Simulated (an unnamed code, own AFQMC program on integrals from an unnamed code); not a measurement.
# GaBr+ (quartet): quantum Monte Carlo beside coupled cluster, cc-pVDZ

How near does AFQMC come to the top of the ladder for GaBr+ (quartet)?

Computed with the unnamed code, Gaussian basis, and an in-house AFQMC program on its integrals; all values are calculated. Level: cc-pVDZ, frozen cores.

To be run: PBE (unrestricted); r2SCAN (unrestricted); PBE0 (unrestricted); B3LYP (unrestricted); wB97M-V (unrestricted); B2PLYP (unrestricted); CCSD(T) on UHF; CCSDT(Q) on UHF; CCSD(T) on UHF; MP2 on UHF; PBE (unrestricted); r2SCAN (unrestricted); PBE0 (unrestricted); B3LYP (unrestricted); wB97M-V (unrestricted); B2PLYP (unrestricted); Phaseless AFQMC, CISD trial on UHF; Phaseless AFQMC, single-determinant trial on UHF; Free-projection AFQMC, CISD trial on UHF; Phaseless AFQMC, single-determinant trial on UHF.

1 further run of the same task is left out (it didn't finish).

## 1. The geometry

The geometry is a PBE0/def2-TZVP stationary point (not a proven minimum) of the parent state, kept for this charge and spin. No spin-orbit coupling is included. The filled d shell of Ga, Br may be among the frozen orbitals whatever the setting's name suggests; the logs give the count.

2 atoms, charge 1, spin multiplicity 4.

Atoms are counted from 1 here; the program's logs count them from 0.

Bond lengths: Ga1–Br2 2.245 Å.

## 2. PBE (unrestricted)

File in.yaml:

```yaml
crystal:
  periodic: [false, false, false]
  atoms:
    - {symbol: Ga, position_ang: [0.000000, 0.000000, 0.000000]}
    - {symbol: Br, position_ang: [0.000000, 0.000000, 2.245200]}
basis:
  gaussian: {orbitals: cc-pVDZ}
total_charge: 1
magnetization: {spin_polarized: true, initial_magnetization: 3}
hamiltonian: {xc: {name: PBE}}
output: {orbitals: {seedname: orbitals}}
```

Command:

```sh
> dft run in.yaml --threads 1 --pin off --events-out ev --progress --plain --max-ram 1843MiB
```

Log:

```text
Functional definition: PBE
  name "PBE"
  cite "Perdew, Burke & Ernzerhof, Phys. Rev. Lett. 77, 3865 (1996) doi:10.1103/PhysRevLett.77.3865"
  parent pbe
  parameter kappa = 0.804
  parameter beta = 0.06672455060314922
  exchange = pbe_x(kappa = kappa, mu = beta*pi^2/3)
  correlation = pbe_c(beta = beta)
636 factors; integrals over basis functions are off by at most 5.6e-4 eV
mean field evaluation 1: about -122389.8314 eV, gradient 1.4e1 eV
mean field evaluation 2: about -122388.4083 eV, gradient 1.9e1 eV
mean field evaluation 4: about -122391.2939 eV, gradient 1.8e0 eV
mean field evaluation 8: about -122391.3132 eV, gradient 1.6e-2 eV
mean field evaluation 16: about -122389.8314 eV, gradient 1.4e1 eV
mean field evaluation 32: about -122391.3132 eV, gradient 4.8e-4 eV
mean field -122391.31322922 eV, -4497.7978013622 hartree, gradient 1.8e-5 eV, S^2 3.752341; 6 other end points of the search recorded, 0 dependent functions left out
reference -122391.31326170 eV, -4497.7978025558 hartree; 34, 31 occupied and 20, 23 virtual orbitals, 636 factors
Total energy: -122391.31326170 eV, -4497.7978025558 hartree
```

Wall time 11 s (1 thread of Arm Neoverse N1, shared host).

From the report: ⟨S²⟩ of the determinant 3.752 (pure quartet: 3.75).

## 3. r2SCAN (unrestricted)

in.yaml: that of step 2 with these lines changed.

```diff
@@ -9,3 +9,2 @@
 magnetization: {spin_polarized: true, initial_magnetization: 3}
-hamiltonian: {xc: {name: PBE}}
-output: {orbitals: {seedname: orbitals}}
+hamiltonian: {xc: {name: r2SCAN}}
```

The command is unchanged.

Log, cut to the lines that bear on the results:

```text
Functional definition: r2SCAN
  name "r2SCAN"
  cite "Furness, Kaplan, Ning, Perdew & Sun, J. Phys. Chem. Lett. 11, 8208 (2020) doi:10.1021/acs.jpclett.0c02405"
  cite "Furness, Kaplan, Ning, Perdew & Sun, J. Phys. Chem. Lett. 11, 9248 (2020) doi:10.1021/acs.jpclett.0c03077"
  parent r2scan
[...]
636 factors; integrals over basis functions are off by at most 5.6e-4 eV
[...]
mean field -122409.05454016 eV, -4498.4497825135 hartree, gradient 3.0e-6 eV, S^2 3.755313; 9 other end points of the search recorded, 0 dependent functions left out
reference -122409.05455176 eV, -4498.4497829400 hartree; 34, 31 occupied and 20, 23 virtual orbitals, 636 factors
Total energy: -122409.05455176 eV, -4498.4497829400 hartree
```

It took 47 s on 1 thread of Arm Neoverse N1, shared host.

From the report: ⟨S²⟩ of the determinant 3.755 (pure quartet: 3.75).

## 4. PBE0 (unrestricted)

in.yaml: that of step 3 with these lines changed.

```diff
@@ -9,2 +9,3 @@
 magnetization: {spin_polarized: true, initial_magnetization: 3}
-hamiltonian: {xc: {name: r2SCAN}}
+hamiltonian: {xc: {name: PBE0}}
+output: {orbitals: {seedname: orbitals}}
```

Launched as before.

Log, cut to the lines that bear on the results:

```text
Functional definition: PBE0
  name "PBE0"
  cite "Adamo & Barone, J. Chem. Phys. 110, 6158 (1999) doi:10.1063/1.478522"
  cite "Perdew, Burke & Ernzerhof, Phys. Rev. Lett. 77, 3865 (1996) doi:10.1103/PhysRevLett.77.3865"
  parent pbe
[...]
636 factors; integrals over basis functions are off by at most 5.6e-4 eV
[...]
mean field -122394.92335873 eV, -4497.9304711744 hartree, gradient 9.0e-6 eV, S^2 3.753650; 4 other end points of the search recorded, 0 dependent functions left out
reference -122394.92338269 eV, -4497.9304720551 hartree; 34, 31 occupied and 20, 23 virtual orbitals, 636 factors
Total energy: -122394.92338269 eV, -4497.9304720551 hartree
```

Run time: 13 s. Hardware: 1 thread of Arm Neoverse N1, shared host.

From the report: ⟨S²⟩ of the determinant 3.754 (pure quartet: 3.75).

## 5. B3LYP (unrestricted)

in.yaml: that of step 4 with these lines changed.

```diff
@@ -9,3 +9,2 @@
 magnetization: {spin_polarized: true, initial_magnetization: 3}
-hamiltonian: {xc: {name: PBE0}}
-output: {orbitals: {seedname: orbitals}}
+hamiltonian: {xc: {name: B3LYP}}
```

The command is unchanged.

Log, cut to the lines that bear on the results:

```text
Functional definition: B3LYP
  name "B3LYP"
  cite "Stephens, Devlin, Chabalowski & Frisch, J. Phys. Chem. 98, 11623 (1994) doi:10.1021/j100096a001"
  cite "Becke, Phys. Rev. A 38, 3098 (1988) doi:10.1103/PhysRevA.38.3098"
  cite "Lee, Yang & Parr, Phys. Rev. B 37, 785 (1988) doi:10.1103/PhysRevB.37.785"
  cite "Vosko, Wilk & Nusair, Can. J. Phys. 58, 1200 (1980) doi:10.1139/p80-159"
[...]
636 factors; integrals over basis functions are off by at most 5.6e-4 eV
[...]
mean field -122411.81402086 eV, -4498.5511915589 hartree, gradient 1.2e-5 eV, S^2 3.752713; 5 other end points of the search recorded, 0 dependent functions left out
reference -122411.81420530 eV, -4498.5511983368 hartree; 34, 31 occupied and 20, 23 virtual orbitals, 636 factors
Total energy: -122411.81420530 eV, -4498.5511983368 hartree
```

It took 17 s on 1 thread of Arm Neoverse N1, shared host.

From the report: ⟨S²⟩ of the determinant 3.753 (pure quartet: 3.75).

## 6. wB97M-V (unrestricted)

in.yaml: that of step 5 with these lines changed.

```diff
@@ -9,2 +9,3 @@
 magnetization: {spin_polarized: true, initial_magnetization: 3}
-hamiltonian: {xc: {name: B3LYP}}
+hamiltonian: {xc: {name: wB97M-V}}
+output: {orbitals: {seedname: orbitals}}
```

Launched as before.

Log, cut to the lines that bear on the results:

```text
Functional definition: wB97M-V
  name "wB97M-V"
  cite "Mardirossian & Head-Gordon, J. Chem. Phys. 144, 214110 (2016) doi:10.1063/1.4952647"
  cite "Becke, J. Chem. Phys. 107, 8554 (1997) doi:10.1063/1.475007"
  cite "Vydrov & Van Voorhis, J. Chem. Phys. 133, 244103 (2010) doi:10.1063/1.3521275"
  # Of w^i u^j: cxij and so on, Table III.
[...]
  gx(w, u) = 1 - cx + cx01*u + cx10*w
  gss(w, u) = css00 + css04*u^4 + css10*w + css20*w^2 + css43*w^4*u^3
  gos(w, u) = cos00 + cos10*w + (cos20 + cos21*u)*w^2 + (cos60 + cos61*u)*w^6
[...]
      + integral(e_c_pw_mod_opposite_spin*gos(b97_w_opposite, b97_u_opposite)) + vv10(b, c)
636 factors; integrals over basis functions are off by at most 5.6e-4 eV
129 factors; integrals over basis functions are off by at most 1.5e-5 eV
[...]
mean field -122403.17060866 eV, -4498.2335520192 hartree, gradient 3.9e-6 eV, S^2 3.753368; 1 other end points of the search recorded, 0 dependent functions left out
reference -122403.17063930 eV, -4498.2335531452 hartree; 34, 31 occupied and 20, 23 virtual orbitals, 636 factors
Total energy: -122403.17063930 eV, -4498.2335531452 hartree
```

It took 24 s on 1 thread of Arm Neoverse N1, shared host; peak memory 0.26 GiB.

From the report: ⟨S²⟩ of the determinant 3.753 (pure quartet: 3.75).

## 7. B2PLYP (unrestricted)

in.yaml: that of step 6 with these lines changed.

```diff
@@ -9,3 +9,3 @@
 magnetization: {spin_polarized: true, initial_magnetization: 3}
-hamiltonian: {xc: {name: wB97M-V}}
-output: {orbitals: {seedname: orbitals}}
+hamiltonian: {xc: {name: B2PLYP}}
+correlation: {electrons: outside_noble_gas}
```

Same command.

Log, cut to the lines that bear on the results:

```text
Functional definition: B2PLYP
  name "B2PLYP"
  cite "Grimme, J. Chem. Phys. 124, 034108 (2006) doi:10.1063/1.2148954"
  cite "Becke, Phys. Rev. A 38, 3098 (1988) doi:10.1103/PhysRevA.38.3098"
  cite "Lee, Yang & Parr, Phys. Rev. B 37, 785 (1988) doi:10.1103/PhysRevB.37.785"
[...]
636 factors; integrals over basis functions are off by at most 5.6e-4 eV
[...]
mean field -122385.92175571 eV, -4497.5996683650 hartree, gradient 1.7e-6 eV, S^2 3.755150; 4 other end points of the search recorded, 0 dependent functions left out
28 core orbitals not correlated: weight in the atoms' cores, before any rotation towards them, 0.871 or more for the frozen orbitals, at most 0.137 for the correlated occupied ones
reference -122385.92187214 eV, -4497.5996726439 hartree; 6, 3 occupied and 20, 23 virtual orbitals, 636 factors
second order -3.61373680 eV of doubles, -0.00000000 eV of singles
Total energy: -122386.89758108 eV, -4497.6355292859 hartree
```

Wall time 14 s (1 thread of Arm Neoverse N1, shared host).

From the report: ⟨S²⟩ of the determinant 3.755 (pure quartet: 3.75).

## 8. CCSD(T) on UHF

in.yaml: that of step 7 with these lines changed.

```diff
@@ -9,3 +9,2 @@
 magnetization: {spin_polarized: true, initial_magnetization: 3}
-hamiltonian: {xc: {name: B2PLYP}}
-correlation: {electrons: outside_noble_gas}
+correlation: {method: ccsd_t, electrons: outside_noble_gas, hamiltonian_folder: ham}
```

The command is unchanged.

Log, cut to the lines that bear on the results:

```text
Functional definition: HF
  name "HF"
  cite "Fock, Z. Phys. 61, 126 (1930) doi:10.1007/BF01340294"
  parent pbe
[...]
636 factors; integrals over basis functions are off by at most 5.6e-4 eV
[...]
mean field -122320.97018938 eV, -4495.2127423284 hartree, gradient 8.3e-6 eV, S^2 3.759294; 14 other end points of the search recorded, 0 dependent functions left out
determinant -122320.97018938 eV, -4495.2127423284 hartree, with singles and doubles -122324.35967051 eV, -4495.3373034621 hartree
determinant -122320.75390638 eV, -4495.2047940747 hartree, with singles and doubles -122324.15160131 eV, -4495.3296570602 hartree
determinant -122318.70197911 eV, -4495.1293871381 hartree, with singles and doubles -122322.05130924 eV, -4495.2524727501 hartree
determinant -122317.77227373 eV, -4495.0952210958 hartree, with singles and doubles -122321.40409150 eV, -4495.2286879371 hartree
determinant -122320.97018938 eV, -4495.2127423284 hartree, with singles and doubles -122324.36170895 eV, -4495.3373783734 hartree
determinant -122320.75390638 eV, -4495.2047940747 hartree, with singles and doubles -122324.15290193 eV, -4495.3297048572 hartree
28 core orbitals not correlated: weight in the atoms' cores, before any rotation towards them, 0.966 or more for the frozen orbitals, at most 0.036 for the correlated occupied ones
reference -122320.97018938 eV, -4495.2127423284 hartree; 6, 3 occupied and 20, 23 virtual orbitals, 636 factors
second order -2.87764086 eV of doubles, -0.00000000 eV of singles
cycle   1  -3.39152019 eV  change   -6.3e-7 eV  update   1.1e-6
perturbative correction -0.06774219 eV, -0.0024894797 hartree
Total energy: -122324.42945177 eV, -4495.3398678764 hartree
```

Wall time 26 s (1 thread of Arm Neoverse N1, shared host).

From the report: ⟨S²⟩ of the determinant 3.759 (pure quartet: 3.75); correlation -3.4593 eV; T1 0.014; largest double amplitude 0.06.

This run also writes the integrals to the folder ham.

## 9. CCSDT(Q) on UHF

in.yaml: that of step 8 with these lines changed.

```diff
@@ -9,2 +9,2 @@
 magnetization: {spin_polarized: true, initial_magnetization: 3}
-correlation: {method: ccsd_t, electrons: outside_noble_gas, hamiltonian_folder: ham}
+correlation: {method: ccsdt_q, electrons: outside_noble_gas}
```

The command is unchanged.

Log, cut to the lines that bear on the results:

```text
Functional definition: HF
  name "HF"
  cite "Fock, Z. Phys. 61, 126 (1930) doi:10.1007/BF01340294"
  parent pbe
[...]
1047 factors; integrals over basis functions are off by at most 1.7e-7 eV
[...]
mean field -122320.97037758 eV, -4495.2127492444 hartree, gradient 2.2e-6 eV, S^2 3.759294; 13 other end points of the search recorded, 0 dependent functions left out
determinant -122320.97037758 eV, -4495.2127492444 hartree, with singles and doubles -122324.35986124 eV, -4495.3373104713 hartree
determinant -122320.75409395 eV, -4495.2048009675 hartree, with singles and doubles -122324.15178955 eV, -4495.3296639780 hartree
determinant -122318.70216232 eV, -4495.1293938711 hartree, with singles and doubles -122322.05149390 eV, -4495.2524795362 hartree
determinant -122317.77245266 eV, -4495.0952276714 hartree, with singles and doubles -122321.40427271 eV, -4495.2286945963 hartree
determinant -122320.97037758 eV, -4495.2127492444 hartree, with singles and doubles -122324.36189974 eV, -4495.3373853851 hartree
determinant -122320.75409395 eV, -4495.2048009675 hartree, with singles and doubles -122324.15309033 eV, -4495.3297117807 hartree
28 core orbitals not correlated: weight in the atoms' cores, before any rotation towards them, 0.966 or more for the frozen orbitals, at most 0.036 for the correlated occupied ones
reference -122320.97037758 eV, -4495.2127492444 hartree; 6, 3 occupied and 20, 23 virtual orbitals, 1047 factors
second order -2.87764215 eV of doubles, -0.00000000 eV of singles
cycle   1  -3.24995269 eV  change   -3.7e-1 eV  update   5.2e-2
[...]
cycle  22  -3.53592187 eV  change    1.0e-6 eV  update   6.4e-7
perturbative correction -0.03218106 eV, -0.0011826323 hartree
WARN: these amplitudes may be one of several solutions (largest doubles amplitude 0.61, level shift 0.00 eV)
Total energy: -122324.53848051 eV, -4495.3438746085 hartree
```

Run time: 38 s. Hardware: 1 thread of Arm Neoverse N1, shared host.

From the report: ⟨S²⟩ of the determinant 3.759 (pure quartet: 3.75); correlation -3.5681 eV; T1 0.016; largest double amplitude 0.61. The report flags that the cluster equations may have other roots.

## 10. CCSD(T) on UHF

File in.yaml:

```yaml
crystal:
  periodic: [false, false, false]
  atoms:
    - {symbol: Ga, position_ang: [0.000000, 0.000000, 0.000000]}
    - {symbol: Br, position_ang: [0.000000, 0.000000, 2.245200]}
basis:
  gaussian: {orbitals: def2-TZVPP}
total_charge: 1
magnetization: {spin_polarized: true, initial_magnetization: 3}
correlation: {method: ccsd_t, electrons: outside_noble_gas}
```

Launched as before.

Log, cut to the lines that bear on the results:

```text
Functional definition: HF
  name "HF"
  cite "Fock, Z. Phys. 61, 126 (1930) doi:10.1007/BF01340294"
  parent pbe
[...]
649 factors; integrals over basis functions are off by at most 9.5e-4 eV
[...]
mean field -122322.81081682 eV, -4495.2803841389 hartree, gradient 1.5e-6 eV, S^2 3.762535; 12 other end points of the search recorded, 0 dependent functions left out
determinant -122322.81081682 eV, -4495.2803841389 hartree, with singles and doubles -122327.49592535 eV, -4495.4525587017 hartree
determinant -122322.59322040 eV, -4495.2723876181 hartree, with singles and doubles -122327.29821015 eV, -4495.4452928024 hartree
determinant -122320.62371694 eV, -4495.2000097010 hartree, with singles and doubles -122325.29723905 eV, -4495.3717584705 hartree
determinant -122319.62591964 eV, -4495.1633413265 hartree, with singles and doubles -122324.60260723 eV, -4495.3462312221 hartree
determinant -122322.81081682 eV, -4495.2803841389 hartree, with singles and doubles -122327.50191427 eV, -4495.4527787905 hartree
determinant -122322.59322040 eV, -4495.2723876181 hartree, with singles and doubles -122327.30087532 eV, -4495.4453907453 hartree
28 core orbitals not correlated: weight in the atoms' cores, before any rotation towards them, 0.956 or more for the frozen orbitals, at most 0.049 for the correlated occupied ones
reference -122322.81081682 eV, -4495.2803841389 hartree; 6, 3 occupied and 62, 65 virtual orbitals, 649 factors
second order -4.06296287 eV of doubles, -0.00000000 eV of singles
cycle   1  -4.69109684 eV  change    6.1e-7 eV  update   1.4e-6
perturbative correction -0.16775014 eV, -0.0061647039 hartree
Total energy: -122327.66966379 eV, -4495.4589434717 hartree
```

It took 68 s on 1 thread of Arm Neoverse N1, shared host; peak memory 0.31 GiB.

From the report: ⟨S²⟩ of the determinant 3.763 (pure quartet: 3.75); correlation -4.8588 eV; T1 0.014; largest double amplitude 0.04.

## 11. MP2 on UHF

File in.yaml:

```yaml
crystal:
  periodic: [false, false, false]
  atoms:
    - {symbol: Ga, position_ang: [0.000000, 0.000000, 0.000000]}
    - {symbol: Br, position_ang: [0.000000, 0.000000, 2.245200]}
basis:
  gaussian: {orbitals: "def2-QZVPP.json"}
total_charge: 1
magnetization: {spin_polarized: true, initial_magnetization: 3}
correlation: {method: mp2, electrons: outside_noble_gas}
```

Launched as before.

Log, cut to the lines that bear on the results:

```text
Functional definition: HF
  name "HF"
  cite "Fock, Z. Phys. 61, 126 (1930) doi:10.1007/BF01340294"
  parent pbe
[...]
1203 factors; integrals over basis functions are off by at most 8.9e-4 eV
[...]
mean field -122325.30366979 eV, -4495.3719947959 hartree, gradient 8.9e-6 eV, S^2 3.763211; 10 other end points of the search recorded, 0 dependent functions left out
28 core orbitals not correlated: weight in the atoms' cores, before any rotation towards them, 0.955 or more for the frozen orbitals, at most 0.049 for the correlated occupied ones
reference -122325.30366979 eV, -4495.3719947959 hartree; 6, 3 occupied and 144, 147 virtual orbitals, 1203 factors
second order -4.49635168 eV of doubles, -0.00000000 eV of singles
Total energy: -122329.80002147 eV, -4495.5372326725 hartree
```

It took 93 s on 1 thread of Arm Neoverse N1, shared host; peak memory 0.55 GiB.

From the report: ⟨S²⟩ of the determinant 3.763 (pure quartet: 3.75).

## 12. PBE (unrestricted)

File in.yaml:

```yaml
crystal:
  periodic: [false, false, false]
  atoms:
    - {symbol: Ga, position_ang: [0.000000, 0.000000, 0.000000]}
    - {symbol: Br, position_ang: [0.000000, 0.000000, 2.245200]}
basis:
  gaussian: {orbitals: def2-TZVP}
total_charge: 1
magnetization: {spin_polarized: true, initial_magnetization: 3}
hamiltonian: {xc: {name: PBE}}
output: {orbitals: {seedname: orbitals}}
```

Launched as before.

Log:

```text
Functional definition: PBE
  name "PBE"
  cite "Perdew, Burke & Ernzerhof, Phys. Rev. Lett. 77, 3865 (1996) doi:10.1103/PhysRevLett.77.3865"
  parent pbe
  parameter kappa = 0.804
  parameter beta = 0.06672455060314922
  exchange = pbe_x(kappa = kappa, mu = beta*pi^2/3)
  correlation = pbe_c(beta = beta)
744 factors; their error is unknown
mean field evaluation 1: about -122390.9190 eV, gradient 2.2e1 eV
mean field evaluation 2: about -122387.3430 eV, gradient 3.7e1 eV
mean field evaluation 4: about -122393.0445 eV, gradient 2.7e0 eV
mean field evaluation 8: about -122393.0790 eV, gradient 1.3e-1 eV
mean field evaluation 16: about -122393.0456 eV, gradient 1.0e-5 eV
mean field evaluation 32: about -122393.0478 eV, gradient 3.8e-4 eV
mean field -122393.04556461 eV, -4497.8614635135 hartree, gradient 1.1e-5 eV, S^2 3.753537; 7 other end points of the search recorded, 0 dependent functions left out
reference -122393.04559690 eV, -4497.8614647001 hartree; 34, 31 occupied and 62, 65 virtual orbitals, 744 factors
Total energy: -122393.04559690 eV, -4497.8614647001 hartree
```

Wall time 16 s (1 thread of Arm Neoverse N1, shared host).

From the report: ⟨S²⟩ of the determinant 3.754 (pure quartet: 3.75).

## 13. r2SCAN (unrestricted)

in.yaml: that of step 12 with these lines changed.

```diff
@@ -9,3 +9,2 @@
 magnetization: {spin_polarized: true, initial_magnetization: 3}
-hamiltonian: {xc: {name: PBE}}
-output: {orbitals: {seedname: orbitals}}
+hamiltonian: {xc: {name: r2SCAN}}
```

Same command.

Log, cut to the lines that bear on the results:

```text
Functional definition: r2SCAN
  name "r2SCAN"
  cite "Furness, Kaplan, Ning, Perdew & Sun, J. Phys. Chem. Lett. 11, 8208 (2020) doi:10.1021/acs.jpclett.0c02405"
  cite "Furness, Kaplan, Ning, Perdew & Sun, J. Phys. Chem. Lett. 11, 9248 (2020) doi:10.1021/acs.jpclett.0c03077"
  parent r2scan
[...]
744 factors; their error is unknown
[...]
mean field -122410.82951541 eV, -4498.5150116511 hartree, gradient 5.5e-6 eV, S^2 3.757201; 7 other end points of the search recorded, 0 dependent functions left out
reference -122410.82952751 eV, -4498.5150120957 hartree; 34, 31 occupied and 62, 65 virtual orbitals, 744 factors
Total energy: -122410.82952751 eV, -4498.5150120957 hartree
```

It took 71 s on 1 thread of Arm Neoverse N1, shared host.

From the report: ⟨S²⟩ of the determinant 3.757 (pure quartet: 3.75).

## 14. PBE0 (unrestricted)

in.yaml: that of step 13 with these lines changed.

```diff
@@ -9,2 +9,3 @@
 magnetization: {spin_polarized: true, initial_magnetization: 3}
-hamiltonian: {xc: {name: r2SCAN}}
+hamiltonian: {xc: {name: PBE0}}
+output: {orbitals: {seedname: orbitals}}
```

Same command.

Log, cut to the lines that bear on the results:

```text
Functional definition: PBE0
  name "PBE0"
  cite "Adamo & Barone, J. Chem. Phys. 110, 6158 (1999) doi:10.1063/1.478522"
  cite "Perdew, Burke & Ernzerhof, Phys. Rev. Lett. 77, 3865 (1996) doi:10.1103/PhysRevLett.77.3865"
  parent pbe
[...]
649 factors; integrals over basis functions are off by at most 9.5e-4 eV
[...]
mean field -122396.63076158 eV, -4497.9932170719 hartree, gradient 1.2e-5 eV, S^2 3.755095; 4 other end points of the search recorded, 0 dependent functions left out
reference -122396.63078566 eV, -4497.9932179570 hartree; 34, 31 occupied and 62, 65 virtual orbitals, 649 factors
Total energy: -122396.63078566 eV, -4497.9932179570 hartree
```

Wall time 28 s (1 thread of Arm Neoverse N1, shared host).

From the report: ⟨S²⟩ of the determinant 3.755 (pure quartet: 3.75).

[end of part 1 of 2]
